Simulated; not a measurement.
**Sb2O5: a point defect seen from the nuclei (Br on an O site)**

Aim: the field gradients at and around a point defect: Br on an O site in Sb2O5, cell charge +1. Planned: a single point, then a relaxation.

Computed with an electronic-structure code (DFT, PBE, plane-wave PAW, default files, scalar-relativistic, unless a step's input says otherwise).

## Step 1: The structure to begin with

The structure is orthorhombic, space group Imm2 (No. 44). The conventional cell has a = 7.227 Å, b = 7.227 Å, c = 10.220 Å, α = 90.00°, β = 90.00°, γ = 90.00°. Sb (site symmetry m) is surrounded by 12 O at 2.04 to 2.66 Å. Around Sb (site symmetry m) lie 11 O at 2.04 to 2.66 Å and 1 Br at 2.39 Å. Sb (site symmetry m) has 11 O at 2.04 to 2.66 Å and 1 Br at 2.04 Å as nearest neighbours. Br (site symmetry mm2) is surrounded by 4 Sb at 2.04 to 2.39 Å and 2 O at 2.10 Å. Around O (site symmetry 1) lie 2 Sb at 2.04 Å. O (site symmetry mm2) is surrounded by 2 Sb at 2.04 Å. Only part of the 14 independent sites is listed.

As a file:

```cif
data_structure
_symmetry_space_group_name_H-M 'Imm2'
_symmetry_Int_Tables_number 44
_cell_length_a 7.2266
_cell_length_b 7.2266
_cell_length_c 10.2200
_cell_angle_alpha 90.000
_cell_angle_beta 90.000
_cell_angle_gamma 90.000
_cell_volume 533.73
loop_
_atom_site_label
_atom_site_type_symbol
_atom_site_symmetry_multiplicity
_atom_site_Wyckoff_symbol
_atom_site_fract_x
_atom_site_fract_y
_atom_site_fract_z
_atom_site_occupancy
Sb1 Sb 4 c 0.73000 0.50000 0.38500 1
Sb2 Sb 4 c 0.23000 0.50000 0.86500 1
Sb3 Sb 4 d 0.00000 0.23000 0.11500 1
Sb4 Sb 4 d 0.50000 0.23000 0.13500 1
Br1 Br 2 a 0.00000 0.00000 0.23000 1
O1 O 8 e 0.27000 0.23000 0.25000 1
O2 O 2 a 0.00000 0.00000 0.77000 1
O3 O 8 e 0.27000 0.73000 0.50000 1
O4 O 2 b 0.50000 0.00000 0.02000 1
O5 O 2 b 0.50000 0.00000 0.48000 1
O6 O 4 c 0.75000 0.00000 0.12500 1
O7 O 4 d 0.50000 0.25000 0.37500 1
O8 O 4 c 0.25000 0.50000 0.12500 1
O9 O 4 d 0.50000 0.25000 0.87500 1
```

Atom 9 of the input is the impurity.

## Step 2: First run, atoms as given

File input.yaml:

```yaml
crystal:
  lattice:
    - [0.0, 5.11, 5.11]
    - [5.11, 0.0, 5.11]
    - [5.11, 5.11, 0.0]
  atoms:
    - { symbol: Sb, position: [0.885, 0.885, 0.885] }
    - { symbol: Sb, position: [0.905, 0.365, 0.365] }
    - { symbol: Sb, position: [0.885, 0.885, 0.345] }
    - { symbol: Sb, position: [0.365, 0.905, 0.365] }
    - { symbol: Sb, position: [0.345, 0.885, 0.885] }
    - { symbol: Sb, position: [0.365, 0.365, 0.365] }
    - { symbol: Sb, position: [0.885, 0.345, 0.885] }
    - { symbol: Sb, position: [0.365, 0.365, 0.905] }
    - { symbol: Br, position: [0.77, 0.23, 0.23] }
    - { symbol: O, position: [0.48, 0.02, 0.48] }
    - { symbol: O, position: [0.23, 0.77, 0.77] }
    - { symbol: O, position: [0.02, 0.48, 0.02] }
    - { symbol: O, position: [0.23, 0.77, 0.23] }
    - { symbol: O, position: [0.48, 0.48, 0.02] }
    - { symbol: O, position: [0.77, 0.23, 0.77] }
    - { symbol: O, position: [0.02, 0.02, 0.48] }
    - { symbol: O, position: [0.48, 0.02, 0.02] }
    - { symbol: O, position: [0.23, 0.23, 0.77] }
    - { symbol: O, position: [0.02, 0.48, 0.48] }
    - { symbol: O, position: [0.77, 0.77, 0.23] }
    - { symbol: O, position: [0.125, 0.125, 0.125] }
    - { symbol: O, position: [0.625, 0.125, 0.125] }
    - { symbol: O, position: [0.125, 0.125, 0.625] }
    - { symbol: O, position: [0.125, 0.625, 0.125] }
    - { symbol: O, position: [0.625, 0.625, 0.625] }
    - { symbol: O, position: [0.125, 0.625, 0.625] }
    - { symbol: O, position: [0.625, 0.625, 0.125] }
    - { symbol: O, position: [0.625, 0.125, 0.625] }
total_charge: 1
kpoints:
  mp_grid: { grid: [3, 3, 3] }
scf:
  occupations: { method: fermi_dirac, width: 0.01 }
hamiltonian:
  xc: pbe
  pseudopotentials: { kind: paw }
output:
  forces: true
  stress: true
  populations: true
  efg:
    quadrupole_moments_barn: { Sb: -0.543, Br: 0.2579, O: -0.02558 }
    contact_densities: true
```

Launch:

```console
$ dft run input.yaml --threads 1 --pin off --max-ram 3072MiB --backend cpu --events-out ev --progress --plain --runs-dir out
```

The log of the run:

```text
Warning: RAYON_NUM_THREADS=1 ignored (pool sized by the plan → 1); use --threads N
Sb: output.efg is read without spin–orbit coupling, which moves field gradients at and beside such atoms by some per cent and up to a factor of two; PAW files take it under magnetization.noncollinear and magnetization.spin_orbit
Engine: dft, aarch64-unknown-linux-gnu
Pseudopotentials: kind: paw
Pseudopotential: Sb, paw, valence charge 15, recommended cutoff 420 eV (normal), Sb.paw
Pseudopotential: Br, paw, valence charge 7, recommended cutoff 420 eV (normal), Br.paw
Pseudopotential: O, paw, valence charge 6, recommended cutoff 420 eV (normal), O.paw
Functional definition: PBE
  parameter kappa = 0.804
  parameter beta = 0.06672455060314922
  exchange = pbe_x(kappa = kappa, mu = beta*pi^2/3)
  correlation = pbe_c(beta = beta)
Crystal: 28 atoms, lattice volume = 266.866 Å³
Basis set: ecut = 420 eV, 5161 PW (Γ), exchange–correlation on 100×100×100 points (8 copies of the dense FFT grid, shifted against one another)
Bands: 148, of which v1, the nominal top of the filled ones, is band 120 counted from 1 (119 counted from 0)
Symmetry: 4 space group operations
Space group: Imm2 (ITA 44), of the structure as read, at distance tolerance 6.4e-5 Å
k-points: 8 of 27 (time reversal used)
Non-local potential: Sb, projectors of the file, l = 0: 2, l = 1: 2, l = 2: 2, l = 3: 2
Non-local potential: Br, projectors of the file, l = 0: 2, l = 1: 2, l = 2: 2
Non-local potential: O, projectors of the file, l = 0: 2, l = 1: 2, l = 2: 1
PAW form: soft (Blöchl's): semilocal exchange-correlation on the pseudo side does not see the compensation charge
PAW one-centre angular grid: Sb, 590 points (default); XC on 64 Gauss nodes
PAW one-centre angular grid: Br, 110 points (default); XC on 64 Gauss nodes
PAW one-centre angular grid: O, 110 points (default); XC on 64 Gauss nodes
Initial density: superposition of atomic densities (neutral atoms scaled as one to the charged cell's electrons: chi_scale 0, normalization atom), corrected by the library's trained network
Initial wavefunctions: pseudopotential atomic-orbital guess
Functional: x = pbe(κ = 0.804, μ = 0.2195149727645171), c = pbe(β = 0.06672455060314922)
SCF iter   1: F=—  HF=-65384.971440 eV  |F-HF|=—  |Δ(HF+E_count)|=         —  Δρ=2.28e-2  dr2=2.01e0  ethr=1.77e-3  ⟨swp⟩=6.4  Hψ=4834  notcnv=0  defer=26
preconditioner: auto → LDOS  [insulator: Δε(μ)=0.044 eV  Ē_g=19.800 eV  σ=0.010 eV  W_gap=0.80  n_scr=88 (ndim 8)  ℏωp=35.2 eV  f_vac=0.011  D(μ)=12.73/eV (n_scr^D=112)  ε∞_Penn≈4.2  β→1.0]
SCF iter   2: F=—  HF=-65384.807083 eV  |F-HF|=—  |Δ(HF+E_count)|=   1.64e-1  Δρ=1.53e-2  dr2=7.33e-1  ethr=8.37e-4  ⟨swp⟩=3.0  Hψ=2407  notcnv=0  defer=145
preconditioner: auto → Resta (q_TF=auto, 2.680 Å⁻¹)  ε∞=4.2  [insulator: Δε(μ)=0.042 eV  Ē_g=19.700 eV  σ=0.010 eV  W_gap=0.78  n_scr=88 (ndim 8)  ℏωp=35.2 eV  f_vac=0.008  D(μ)=5.90/eV (n_scr^D=26)  ε∞_Penn≈4.2  β→0.5]
SCF iter   3: F=—  HF=-65384.805311 eV  |F-HF|=—  |Δ(HF+E_count)|=   1.77e-3  Δρ=1.76e-2  dr2=1.13e0  ethr=3.05e-4  ⟨swp⟩=2.0  Hψ=1635  notcnv=0  defer=145
SCF iter   4: F=—  HF=-65384.722229 eV  |F-HF|=—  |Δ(HF+E_count)|=   8.31e-2  Δρ=2.80e-3  dr2=1.52e-2  ethr=3.05e-4  ⟨swp⟩=2.0  Hψ=1341  notcnv=0  defer=148
SCF iter   5: F=—  HF=-65384.721835 eV  |F-HF|=—  |Δ(HF+E_count)|=   3.94e-4  Δρ=1.14e-3  dr2=4.03e-3  ethr=6.35e-6  ⟨swp⟩=2.0  Hψ=1725  notcnv=0  defer=148
SCF iter   6: F=—  HF=-65384.721561 eV  |F-HF|=—  |Δ(HF+E_count)|=   2.74e-4  Δρ=4.27e-4  dr2=5.85e-4  ethr=1.68e-6  ⟨swp⟩=1.4  Hψ=1041  notcnv=0  defer=148
SCF iter   7: F=—  HF=-65384.721576 eV  |F-HF|=—  |Δ(HF+E_count)|=   1.55e-5  Δρ=1.05e-4  dr2=3.44e-5  ethr=2.44e-7  ⟨swp⟩=2.0  Hψ=1617  notcnv=0  defer=148
SCF iter   8: F=—  HF=-65384.721368 eV  |F-HF|=—  |Δ(HF+E_count)|=   2.08e-4  Δρ=4.26e-5  dr2=5.30e-6  ethr=1.43e-8  ⟨swp⟩=2.0  Hψ=1502  notcnv=0  defer=148
SCF iter   9: F=—  HF=-65384.721369 eV  |F-HF|=—  |Δ(HF+E_count)|=   2.37e-7  Δρ=1.93e-5  dr2=1.29e-6  ethr=2.21e-9  ⟨swp⟩=2.0  Hψ=1454  notcnv=0  defer=148
SCF iter  10: F=-65384.721369 eV  HF=-65384.721369 eV  |F-HF|=3.89e-9  |Δ(HF+E_count)|=   6.86e-8  Δρ=1.62e-6  dr2=6.66e-9  ethr=4.17e-11  ⟨swp⟩=9.5  Hψ=6409  notcnv=0
SCF 1 converged in 10 iterations: F = -65384.721369 eV  dr2 = 6.66e-9
SCF converged after 10 iterations
Free energy (F): -65384.721369 eV
Harris-Foulkes:  -65384.721369 eV  (|F-HF|=3.89e-9)
Internal energy: -65384.717393 eV  (E = F + TS)
E sigma→0 (E₀):  -65384.719381 eV
Entropy (-TS):   -0.003976 eV (-0.142 meV/atom)
Fermi energy:    15.120703 eV
--- Per-component energies (eV) ---
  E_band       = -85.149719
  E_kinetic    = 5207.616605
  E_local      = -14294.121365  (includes V_loc(G=0)·N_el)
  E_nonlocal   = 3933.528433
  E_hartree    = 6223.825800
  E_xc         = -2791.001905
  E_vxc        = -2689.072300  (∫ρ·V_xc dr)
  E_paw        = -41879.727706  (= ΣΔE_a)
  E_vpaw       = -4690.799257  (= ΣTr[D̂ρ^β])
  E_aug_tail   = 0.045403  (compensation charges beyond the density's cutoff)
  E_ewald      = -21784.882657
  E_smearing   = -0.003976  (= −TS)
  E_closure    = -0.000000  (closes the sum)
  E_deformation_potential = 21.477661  (in the stress; not in F)
  Σ components = -65384.721369   (vs F -65384.721369, Δ=0.00e0)
--- Forces (eV/Å), atoms counted from 1 ---
  atom   1  Sb    -2.64313395    -2.34218728    -2.34218728
  atom   2  Sb     5.63799189     0.80056367     0.80056367
  atom   3  Sb    -7.59859251    12.06227640   -12.06227640
  atom   4  Sb    -2.38697162     2.57814802    -2.57814802
  atom   5  Sb    -2.64313395     2.34218728     2.34218728
  atom   6  Sb     5.63799189    -0.80056367    -0.80056367
  atom   7  Sb    -7.59859251   -12.06227640    12.06227640
  atom   8  Sb    -2.38697162    -2.57814802     2.57814802
  atom   9  Br    15.20000831     0.00000000     0.00000000
  atom  10  O      0.13615756     1.58807140    -0.71915244
  atom  11  O     -1.46150512    -0.00000000     0.00000000
  atom  12  O      0.13615756    -1.58807140     0.71915244
  atom  13  O     -0.09846279     1.57559074    -0.07521286
  atom  14  O      0.13615756    -0.71915244     1.58807140
  atom  15  O     -0.09846279    -1.57559074     0.07521286
  atom  16  O      0.13615756     0.71915244    -1.58807140
  atom  17  O     -1.25144711     0.00000000     0.00000000
  atom  18  O     -0.09846279    -0.07521286     1.57559074
  atom  19  O      1.46931742     0.00000000    -0.00000000
  atom  20  O     -0.09846279     0.07521286    -1.57559074
  atom  21  O      0.11619475    -0.13483849    -0.13483849
  atom  22  O      0.11619475     0.13483849     0.13483849
  atom  23  O     -0.00537254     0.03439134    -0.03439134
  atom  24  O     -0.00537254    -0.03439134     0.03439134
  atom  25  O      0.07549925     0.10998719     0.10998719
  atom  26  O      0.07549925    -0.10998719    -0.10998719
  atom  27  O     -0.24917826    -0.02332656     0.02332656
  atom  28  O     -0.24917826     0.02332656    -0.02332656
  max |Σ_I F_I| component: 2.66e-5 eV/Å
--- Stress (GPa, compression-positive) ---
       61.229978      -0.000000       0.000000
       -0.000000      62.838962      -8.621779
        0.000000      -8.621779      62.838962
  P = ⅓ Tr σ = 62.3026 GPa (623.026 kbar)
--- PAW observables at the nuclei: V_zz in 10²¹ V/m², potentials from the cell's mean, atoms counted from 1 ---
  atom   1  Sb V_zz =    +7.682712   η = 0.0614   by run symmetry: allowed   C_q = -100.8716 MHz
            electrostatic potential = -8414.337876 V   contact ρ = 1350076.028918 e/Å³
  atom   2  Sb V_zz =   -10.707538   η = 0.6719   by run symmetry: allowed   C_q = +140.5866 MHz
            electrostatic potential = -8414.456489 V   contact ρ = 1350080.700789 e/Å³
  atom   3  Sb V_zz =   -20.764908   η = 0.0869   by run symmetry: allowed   C_q = +272.6366 MHz
            electrostatic potential = -8414.255914 V   contact ρ = 1350075.625331 e/Å³
  atom   4  Sb V_zz =    +6.727119   η = 0.0142   by run symmetry: allowed   C_q = -88.3249 MHz
            electrostatic potential = -8414.382725 V   contact ρ = 1350079.417323 e/Å³
  atom   5  Sb V_zz =    +7.682712   η = 0.0614   by run symmetry: allowed   C_q = -100.8716 MHz
            electrostatic potential = -8414.337876 V   contact ρ = 1350076.028918 e/Å³
  atom   6  Sb V_zz =   -10.707538   η = 0.6719   by run symmetry: allowed   C_q = +140.5866 MHz
            electrostatic potential = -8414.456489 V   contact ρ = 1350080.700789 e/Å³
  atom   7  Sb V_zz =   -20.764908   η = 0.0869   by run symmetry: allowed   C_q = +272.6366 MHz
            electrostatic potential = -8414.255914 V   contact ρ = 1350075.625331 e/Å³
  atom   8  Sb V_zz =    +6.727119   η = 0.0142   by run symmetry: allowed   C_q = -88.3249 MHz
            electrostatic potential = -8414.382725 V   contact ρ = 1350079.417323 e/Å³
  atom   9  Br V_zz =    -6.255387   η = 0.7589   by run symmetry: allowed   C_q = -39.0086 MHz
            electrostatic potential = -4915.145712 V   contact ρ = 293280.019070 e/Å³
  atom  10  O  V_zz =    -4.936504   η = 0.1435   by run symmetry: allowed   C_q = +3.0533 MHz
            electrostatic potential = -631.613230 V   contact ρ = 2162.850862 e/Å³
  atom  11  O  V_zz =    -4.055648   η = 0.0051   by run symmetry: allowed   C_q = +2.5085 MHz
            electrostatic potential = -631.474486 V   contact ρ = 2163.375271 e/Å³
  atom  12  O  V_zz =    -4.936504   η = 0.1435   by run symmetry: allowed   C_q = +3.0533 MHz
            electrostatic potential = -631.613230 V   contact ρ = 2162.850862 e/Å³
  atom  13  O  V_zz =    -5.172707   η = 0.1978   by run symmetry: allowed   C_q = +3.1994 MHz
            electrostatic potential = -631.526071 V   contact ρ = 2163.246065 e/Å³
  atom  14  O  V_zz =    -4.936504   η = 0.1435   by run symmetry: allowed   C_q = +3.0533 MHz
            electrostatic potential = -631.613230 V   contact ρ = 2162.850862 e/Å³
  atom  15  O  V_zz =    -5.172707   η = 0.1978   by run symmetry: allowed   C_q = +3.1994 MHz
            electrostatic potential = -631.526071 V   contact ρ = 2163.246065 e/Å³
  atom  16  O  V_zz =    -4.936504   η = 0.1435   by run symmetry: allowed   C_q = +3.0533 MHz
            electrostatic potential = -631.613230 V   contact ρ = 2162.850862 e/Å³
  atom  17  O  V_zz =    -6.057030   η = 0.0601   by run symmetry: allowed   C_q = +3.7464 MHz
            electrostatic potential = -631.549558 V   contact ρ = 2162.658373 e/Å³
  atom  18  O  V_zz =    -5.172707   η = 0.1978   by run symmetry: allowed   C_q = +3.1994 MHz
            electrostatic potential = -631.526071 V   contact ρ = 2163.246065 e/Å³
  atom  19  O  V_zz =    -4.222744   η = 0.1407   by run symmetry: allowed   C_q = +2.6119 MHz
            electrostatic potential = -631.432051 V   contact ρ = 2163.665429 e/Å³
  atom  20  O  V_zz =    -5.172707   η = 0.1978   by run symmetry: allowed   C_q = +3.1994 MHz
            electrostatic potential = -631.526071 V   contact ρ = 2163.246065 e/Å³
  atom  21  O  V_zz =    +3.921836   η = 0.4400   by run symmetry: allowed   C_q = -2.4257 MHz
            electrostatic potential = -632.728909 V   contact ρ = 2163.100921 e/Å³
  atom  22  O  V_zz =    +3.921836   η = 0.4400   by run symmetry: allowed   C_q = -2.4257 MHz
            electrostatic potential = -632.728909 V   contact ρ = 2163.100921 e/Å³
  atom  23  O  V_zz =    +0.233468   η = 0.3920   by run symmetry: allowed   C_q = -0.1444 MHz
            electrostatic potential = -632.818001 V   contact ρ = 2163.720012 e/Å³
  atom  24  O  V_zz =    +0.233468   η = 0.3920   by run symmetry: allowed   C_q = -0.1444 MHz
            electrostatic potential = -632.818001 V   contact ρ = 2163.720012 e/Å³
  atom  25  O  V_zz =    +4.239997   η = 0.1259   by run symmetry: allowed   C_q = -2.6225 MHz
            electrostatic potential = -632.780157 V   contact ρ = 2163.038800 e/Å³
  atom  26  O  V_zz =    +4.239997   η = 0.1259   by run symmetry: allowed   C_q = -2.6225 MHz
            electrostatic potential = -632.780157 V   contact ρ = 2163.038800 e/Å³
  atom  27  O  V_zz =    +5.067348   η = 0.6094   by run symmetry: allowed   C_q = -3.1343 MHz
            electrostatic potential = -632.836325 V   contact ρ = 2162.299227 e/Å³
  atom  28  O  V_zz =    +5.067348   η = 0.6094   by run symmetry: allowed   C_q = -3.1343 MHz
            electrostatic potential = -632.836325 V   contact ρ = 2162.299227 e/Å³
--- Band table (eV; the first three rows and the last of 8) ---
  k-point 0: bands = ["-15.7407", "-15.5157", "-15.3005", "-15.2469", "-15.2428", "-15.2168", "-15.1127", "-15.1002", "-15.0700", "-15.0622", "-14.9016", "-14.8192", "-14.8093", "-14.7993", "-14.7843", "-14.7811", "-14.7661", "-14.7424", "-14.7211", "-14.7169", "-14.7132", "-14.6911", "-14.6892", "-14.6892", "-14.6880", "-14.6820", "-14.6754", "-14.6720", "-14.6602", "-14.6521", "-14.6290", "-14.6127", "-14.6089", "-14.6032", "-14.5984", "-14.5976", "-14.5682", "-14.5660", "-14.5563", "-14.5465", "-8.2369", "-6.2514", "-5.9378", "-5.5987", "-5.1858", "-5.0483", "-4.8213", "-4.8165", "-4.7650", "-4.2212", "-3.3760", "-3.3159", "-2.7519", "-2.6359", "-2.4129", "-2.2591", "-1.3643", "-1.2319", "-1.1225", "-0.3787", "2.9415", "3.1099", "4.2651", "4.5654", "5.0967", "5.4317", "5.8923", "5.9533", "6.0758", "6.0918", "6.5699", "7.4319", "7.5304", "8.2066", "8.6687", "8.7934", "8.9016", "8.9634", "9.1303", "9.2395", "9.2769", "9.3236", "9.4174", "9.4522", "9.5158", "9.9099", "9.9792", "10.1303", "10.2150", "10.2156", "10.2712", "10.6870", "10.7329", "10.7504", "10.9600", "12.3917", "12.4940", "12.4945", "12.5178", "12.5717", "12.5836", "12.5932", "12.6932", "12.6941", "12.8948", "12.9528", "13.9213", "14.0613", "14.1239", "14.2974", "14.3442", "14.5309", "14.5624", "14.5769", "14.6506", "14.9540", "15.0339", "15.0794", "15.2933", "15.2957", "15.3037", "15.5302", "15.5813", "15.5953", "16.1270", "16.2409", "16.4320", "16.5093", "16.8940", "17.5592", "17.5919", "17.9079", "17.9698", "20.3809", "20.4574", "20.5914", "20.9142", "21.1678", "21.4557", "21.5829", "21.6173", "21.9085", "22.1419", "22.3501", "22.7954", "22.9179", "22.9199", "23.1390"]
[... 3 lines left out ...]
--- Löwdin populations: 28 sites ---
  site symbol       q [e]
     0     Sb     13.1489
     1     Sb     13.2837
     2     Sb     13.3276
     3     Sb     13.1598
     4     Sb     13.1489
     5     Sb     13.2837
     6     Sb     13.3276
     7     Sb     13.1598
     8     Br      6.0207
     9      O      6.6482
    10      O      6.6010
    11      O      6.6482
    12      O      6.6133
    13      O      6.6482
    14      O      6.6133
    15      O      6.6482
    16      O      6.6245
    17      O      6.6133
    18      O      6.5885
    19      O      6.6133
    20      O      6.7299
    21      O      6.7299
    22      O      6.6326
    23      O      6.6326
    24      O      6.6477
    25      O      6.6477
    26      O      6.7360
    27      O      6.7360
  spilling = 0.007446 (of n_electrons = 240.000000)
```

Run time: 51 s. Hardware: 1 thread of Arm Neoverse V2, shared host; peak memory 0.7 GiB.

The run ends with no gap over 0.1 eV on the mesh, largest force 18.674 eV/Å, pressure 62.3 GPa.

Site by site (atoms counted from 1): 11 of 14, those nearest the defect, the farthest of each element and the two largest gradients.

```tsv
site	atoms	distance from the defect (Å)	V_zz (10²¹ V/m²)	η	C_Q (MHz)
Br	9	0.00	-6.26	0.76	-39.0 (⁸¹Br)
Sb3	3, 7	2.04	-20.8	0.09	273 (¹²¹Sb)
O21	21, 22	2.10	3.92	0.44	-2.43 (¹⁷O)
O27	27, 28	2.34	5.07	0.61	-3.13 (¹⁷O)
Sb2	2, 6	2.39	-10.71	0.67	141 (¹²¹Sb)
O10	10, 12, 14, 16	2.57	-4.94	0.14	3.05 (¹⁷O)
O13	13, 15, 18, 20	3.32	-5.17	0.20	3.20 (¹⁷O)
Sb1	1, 5	3.90	7.68	0.06	-101 (¹²¹Sb)
O23	23, 24	4.05	0.23	0.39	-0.144 (¹⁷O)
Sb4	4, 8	4.09	6.73	0.01	-88.3 (¹²¹Sb)
O11	11	4.70	-4.06	0.01	2.51 (¹⁷O)
```

C_Q = eQV_zz/h, which is 24.18 MHz for Q = 1 b and V_zz = 10²¹ V/m²; η = (V_xx − V_yy)/V_zz. Quadrupole moments are those of Pyykkö's year-2017 table.

Direction of the V_zz axis (Cartesian unit vector):

```tsv
site	atom	x	y	z
Sb1	1	0.56	0.58	0.58
Sb2	2	0.48	0.62	0.62
Sb3	3	0.55	-0.59	0.59
Sb4	4	0.58	-0.58	0.58
Br	9	0.00	0.71	0.71
O10	10	-0.69	-0.13	0.72
O11	11	0.00	0.71	-0.71
O13	13	0.70	-0.04	0.71
O17	17	0.00	0.71	0.71
O19	19	0.00	0.71	-0.71
```

(Continued in part 2 of 2.)
